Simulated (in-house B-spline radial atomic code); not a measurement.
# Os: a fraction of an electron removed from 6s, part 2 of 2

Aim: the energy of Os as a fraction of an electron is removed from 6s, to see how far it bends away from a straight line.

Calculated with an in-house B-spline radial atomic code; non-relativistic B97-1, spin-polarised. Aim: the energy of Os as a fraction of an electron is removed from 6s, to see how far it bends away from a straight line.

### 9 0.7 electron removed from 6s

Settings, as recorded:

```ini
Z = 76
electrons = 75.3
configuration = [Xe] 4f14 5d6 6s1.3
hamiltonian = nr
method = b97_1
spin_polarised = True
```

Result record:

```text
{
  "status": "converged",
  "scf [iteration, energy, orbital gradient]": [
    [1, -16292.8320688, 0.974],
    [2, -16294.0250526, 0.196],
    [3, -16294.4451718, 0.0404],
    [4, -16294.4659927, 0.0199],
    [5, -16294.4665663, 0.00842],
    [6, -16294.4673306, 0.00499],
    [7, -16294.4678502, 0.000166],
    [8, -16294.4678512, 3.94e-05],
    [9, -16294.4678512, 2.47e-06],
    [10, -16294.4678512, 2.01e-07]
  ],
  "energy [hartree]": {"total": -16294.4678512, "kinetic": 16290.0027752, "nuclear": -38789.0800235, "coulomb": 6525.36647104, "exact_exchange": -66.4772831725, "xc": -254.279790851},
  "orbitals [hartree, bohr; first row names the columns]": [
    ["name", "occ", "eps", "<r>"],
    ["1s up", 1.0, -2481.4277, 0.019928],
    ["1s down", 1.0, -2481.4273, 0.019928],
    ["2s up", 1.0, -411.77535, 0.084077],
    ["2s down", 1.0, -411.76375, 0.084077],
    ["2p up", 3.0, -395.06431, 0.071109],
    ["2p down", 3.0, -395.05466, 0.071108],
    ["3s up", 1.0, -95.628057, 0.21295],
    ["3s down", 1.0, -95.622764, 0.21295],
    ["3p up", 3.0, -87.826412, 0.2032],
    ["3p down", 3.0, -87.821334, 0.20319],
    ["3d up", 5.0, -73.334634, 0.17792],
    ["3d down", 5.0, -73.326012, 0.17792],
    ["4s up", 1.0, -20.015286, 0.47246],
    ["4s down", 1.0, -20.005939, 0.47246],
    ["4p up", 3.0, -16.704929, 0.47841],
    ["4p down", 3.0, -16.694984, 0.47837],
    ["4d up", 5.0, -10.661267, 0.49137],
    ["4d down", 5.0, -10.647261, 0.49128],
    ["5s up", 1.0, -3.1014422, 1.112],
    ["5s down", 1.0, -2.9930774, 1.1051],
    ["5p up", 3.0, -2.0913591, 1.2211],
    ["5p down", 3.0, -1.9633585, 1.2131],
    ["4f up", 7.0, -2.6639491, 0.54138],
    ["4f down", 7.0, -2.647568, 0.53871],
    ["5d up", 5.0, -0.567814, 1.6923],
    ["5d down", 1.0, -0.38547656, 1.8019],
    ["6s up", 1.0, -0.37723406, 3.1009],
    ["6s down", 0.3, -0.31128955, 3.3197]
  ],
  "sum_r [bohr^k]": {"-1": 510.3826, "1": 44.22777, "2": 58.88964},
  "energy_minus_base [hartree]": 0.170843054
}
```

It took 0.49 s on 1 thread, shared host.

### 10 0.87 electron removed from 6s

Settings, as recorded:

```ini
Z = 76
electrons = 75.13
configuration = [Xe] 4f14 5d6 6s1.13
hamiltonian = nr
method = b97_1
spin_polarised = True
```

Result record:

```text
{
  "status": "converged",
  "scf [iteration, energy, orbital gradient]": [
    [1, -16292.7474003, 0.974],
    [2, -16293.9025736, 0.202],
    [3, -16294.3859156, 0.0389],
    [4, -16294.4094975, 0.0202],
    [5, -16294.4099395, 0.00914],
    [6, -16294.4109369, 0.00529],
    [7, -16294.4115232, 0.000141],
    [8, -16294.4115238, 4.16e-05],
    [9, -16294.4115238, 1.99e-06],
    [10, -16294.4115238, 2.12e-07]
  ],
  "energy [hartree]": {"total": -16294.4115238, "kinetic": 16289.9524828, "nuclear": -38785.3344179, "coulomb": 6521.70102212, "exact_exchange": -66.4764626702, "xc": -254.254148186},
  "orbitals [hartree, bohr; first row names the columns]": [
    ["name", "occ", "eps", "<r>"],
    ["1s up", 1.0, -2481.4767, 0.019928],
    ["1s down", 1.0, -2481.4762, 0.019928],
    ["2s up", 1.0, -411.82426, 0.084077],
    ["2s down", 1.0, -411.8125, 0.084077],
    ["2p up", 3.0, -395.11322, 0.071109],
    ["2p down", 3.0, -395.10345, 0.071108],
    ["3s up", 1.0, -95.676963, 0.21295],
    ["3s down", 1.0, -95.671513, 0.21295],
    ["3p up", 3.0, -87.87531, 0.2032],
    ["3p down", 3.0, -87.870121, 0.20319],
    ["3d up", 5.0, -73.383527, 0.17792],
    ["3d down", 5.0, -73.374795, 0.17792],
    ["4s up", 1.0, -20.064251, 0.47246],
    ["4s down", 1.0, -20.054619, 0.47246],
    ["4p up", 3.0, -16.75388, 0.47841],
    ["4p down", 3.0, -16.743729, 0.47837],
    ["4d up", 5.0, -10.710229, 0.49137],
    ["4d down", 5.0, -10.696003, 0.49128],
    ["5s up", 1.0, -3.1507382, 1.1119],
    ["5s down", 1.0, -3.0409566, 1.1052],
    ["5p up", 3.0, -2.1406183, 1.221],
    ["5p down", 3.0, -2.0113669, 1.213],
    ["4f up", 7.0, -2.7129106, 0.54139],
    ["4f down", 7.0, -2.6962699, 0.53869],
    ["5d up", 5.0, -0.6162278, 1.6868],
    ["5d down", 1.0, -0.43421708, 1.8035],
    ["6s up", 1.0, -0.41833875, 3.0594],
    ["6s down", 0.13, -0.35221821, 3.257]
  ],
  "sum_r [bohr^k]": {"-1": 510.3333, "1": 43.58721, "2": 56.25418},
  "energy_minus_base [hartree]": 0.227170446
}
```

Wall time 0.48 s (1 thread, shared host).

### 11 0.89 electron removed from 6s

Settings, as recorded:

```ini
Z = 76
electrons = 75.11
configuration = [Xe] 4f14 5d6 6s1.11
hamiltonian = nr
method = b97_1
spin_polarised = True
```

Result record:

```text
{
  "status": "converged",
  "scf [iteration, energy, orbital gradient]": [
    [1, -16292.7350186, 0.974],
    [2, -16293.8858007, 0.203],
    [3, -16294.3784576, 0.0388],
    [4, -16294.4023818, 0.0202],
    [5, -16294.4028097, 0.00922],
    [6, -16294.4038354, 0.00532],
    [7, -16294.4044288, 0.000137],
    [8, -16294.4044294, 4.19e-05],
    [9, -16294.4044295, 1.95e-06],
    [10, -16294.4044295, 2.15e-07]
  ],
  "energy [hartree]": {"total": -16294.4044295, "kinetic": 16289.946165, "nuclear": -38784.8872876, "coulomb": 6521.26415284, "exact_exchange": -66.4764686756, "xc": -254.25099097},
  "orbitals [hartree, bohr; first row names the columns]": [
    ["name", "occ", "eps", "<r>"],
    ["1s up", 1.0, -2481.4826, 0.019928],
    ["1s down", 1.0, -2481.4821, 0.019928],
    ["2s up", 1.0, -411.8301, 0.084077],
    ["2s down", 1.0, -411.81831, 0.084077],
    ["2p up", 3.0, -395.11906, 0.071109],
    ["2p down", 3.0, -395.10927, 0.071108],
    ["3s up", 1.0, -95.6828, 0.21295],
    ["3s down", 1.0, -95.677331, 0.21295],
    ["3p up", 3.0, -87.881146, 0.2032],
    ["3p down", 3.0, -87.875943, 0.20319],
    ["3d up", 5.0, -73.389363, 0.17792],
    ["3d down", 5.0, -73.380617, 0.17792],
    ["4s up", 1.0, -20.070096, 0.47246],
    ["4s down", 1.0, -20.060428, 0.47246],
    ["4p up", 3.0, -16.759722, 0.47841],
    ["4p down", 3.0, -16.749546, 0.47837],
    ["4d up", 5.0, -10.716073, 0.49137],
    ["4d down", 5.0, -10.701819, 0.49128],
    ["5s up", 1.0, -3.1566224, 1.1119],
    ["5s down", 1.0, -3.0466595, 1.1052],
    ["5p up", 3.0, -2.1464971, 1.221],
    ["5p down", 3.0, -2.017087, 1.213],
    ["4f up", 7.0, -2.7187544, 0.54139],
    ["4f down", 7.0, -2.7020807, 0.53869],
    ["5d up", 5.0, -0.62199163, 1.6861],
    ["5d down", 1.0, -0.44011348, 1.8038],
    ["6s up", 1.0, -0.42318784, 3.0549],
    ["6s down", 0.11, -0.35720928, 3.2454]
  ],
  "sum_r [bohr^k]": {"-1": 510.3275, "1": 43.51308, "2": 55.95546},
  "energy_minus_base [hartree]": 0.234264825
}
```

It took 0.5 s on 1 thread, shared host.

### 12 1 electron removed from 6s

Settings, as recorded:

```ini
Z = 76
electrons = 75.0
configuration = [Xe] 4f14 5d6 6s1
hamiltonian = nr
method = b97_1
spin_polarised = True
```

Result record:

```text
{
  "status": "converged",
  "scf [iteration, energy, orbital gradient]": [
    [1, -16292.6574053, 0.974],
    [2, -16293.7845777, 0.208],
    [3, -16294.3359203, 0.0378],
    [4, -16294.3616597, 0.0204],
    [5, -16294.3620452, 0.00955],
    [6, -16294.3632004, 0.00545],
    [7, -16294.3638189, 0.00012],
    [8, -16294.3638194, 4.21e-05],
    [9, -16294.3638194, 2.68e-06],
    [10, -16294.3638194, 4.72e-07]
  ],
  "energy [hartree]": {"total": -16294.3638194, "kinetic": 16289.9099841, "nuclear": -38782.4339556, "coulomb": 6518.87064413, "exact_exchange": -66.476937098, "xc": -254.233554972},
  "orbitals [hartree, bohr; first row names the columns]": [
    ["name", "occ", "eps", "<r>"],
    ["1s up", 1.0, -2481.5147, 0.019928],
    ["1s down", 1.0, -2481.5141, 0.019928],
    ["2s up", 1.0, -411.86208, 0.084077],
    ["2s down", 1.0, -411.85019, 0.084077],
    ["2p up", 3.0, -395.15105, 0.071109],
    ["2p down", 3.0, -395.14118, 0.071108],
    ["3s up", 1.0, -95.714786, 0.21295],
    ["3s down", 1.0, -95.709214, 0.21295],
    ["3p up", 3.0, -87.913127, 0.2032],
    ["3p down", 3.0, -87.907851, 0.20319],
    ["3d up", 5.0, -73.42134, 0.17792],
    ["3d down", 5.0, -73.412523, 0.17792],
    ["4s up", 1.0, -20.10212, 0.47246],
    ["4s down", 1.0, -20.092263, 0.47246],
    ["4p up", 3.0, -16.791739, 0.47841],
    ["4p down", 3.0, -16.781425, 0.47837],
    ["4d up", 5.0, -10.748095, 0.49137],
    ["4d down", 5.0, -10.733698, 0.49128],
    ["5s up", 1.0, -3.1888521, 1.1119],
    ["5s down", 1.0, -3.0779915, 1.1052],
    ["5p up", 3.0, -2.1787145, 1.221],
    ["5p down", 3.0, -2.0485901, 1.2131],
    ["4f up", 7.0, -2.7507753, 0.54139],
    ["4f down", 7.0, -2.7339321, 0.53868],
    ["5d up", 5.0, -0.65363352, 1.6825],
    ["5d down", 1.0, -0.47256506, 1.7961],
    ["6s up", 1.0, -0.45000955, 3.0339]
  ],
  "sum_r [bohr^k]": {"-1": 510.2952, "1": 43.10956, "2": 54.36252},
  "energy_minus_base [hartree]": 0.274874853
}
```

It took 0.51 s on 1 thread, shared host.

### 13 Energy against the fraction

The summary covers parts 1 to 2.

| fraction | energy change (eV) | less the straight line (eV) | level 6s down (eV) | sum of <r²> (bohr²) |
| --- | --- | --- | --- | --- |
| 0 | 0.0000 | 0.0000 | -5.007 | 71.541 |
| 0.04 | 0.2037 | -0.0954 | -5.180 | 70.731 |
| 0.15 | 0.8002 | -0.3217 | -5.667 | 68.565 |
| 0.25 | 1.3896 | -0.4804 | -6.123 | 66.669 |
| 0.46 | 2.7805 | -0.6602 | -7.140 | 62.892 |
| 0.5 | 3.0702 | -0.6697 | -7.346 | 62.202 |
| 0.56 | 3.5204 | -0.6682 | -7.666 | 61.184 |
| 0.7 | 4.6489 | -0.5869 | -8.471 | 58.890 |
| 0.87 | 6.1816 | -0.3257 | -9.584 | 56.254 |
| 0.89 | 6.3747 | -0.2823 | -9.720 | 55.955 |
| 1 | 7.4797 | 0.0000 | empty | 54.363 |

**Reading.** From fraction 0 to 1 the energy changes by 7.480 eV. It sags under the straight line by up to 0.67 eV (at 0.5); exact theory is straight between whole electron numbers, so this convex bend is an error (delocalisation) that favours fractional charges. Slater's transition state, the slope from the orbital energy at fraction 0.5 (Janak's theorem), gives 7.346 eV for the whole step. The tabulated ionisation energy is 8.43823 ± 0.0002 eV (measured; NIST Atomic Spectra Database), so the whole step is off by -0.96 eV, and minus the highest level at fraction 0 (5.007 eV) by -3.43 eV. These runs leave out relativity, which matters at this nuclear charge. Open shells are averaged (over orientations, and over spins where the run is restricted), while tables refer to the lowest levels. Here exact exchange is taken at spherical fractional occupations, which leaves self-interaction in open p, d and f shells; that spoils the energies somewhat, at whole numbers too.
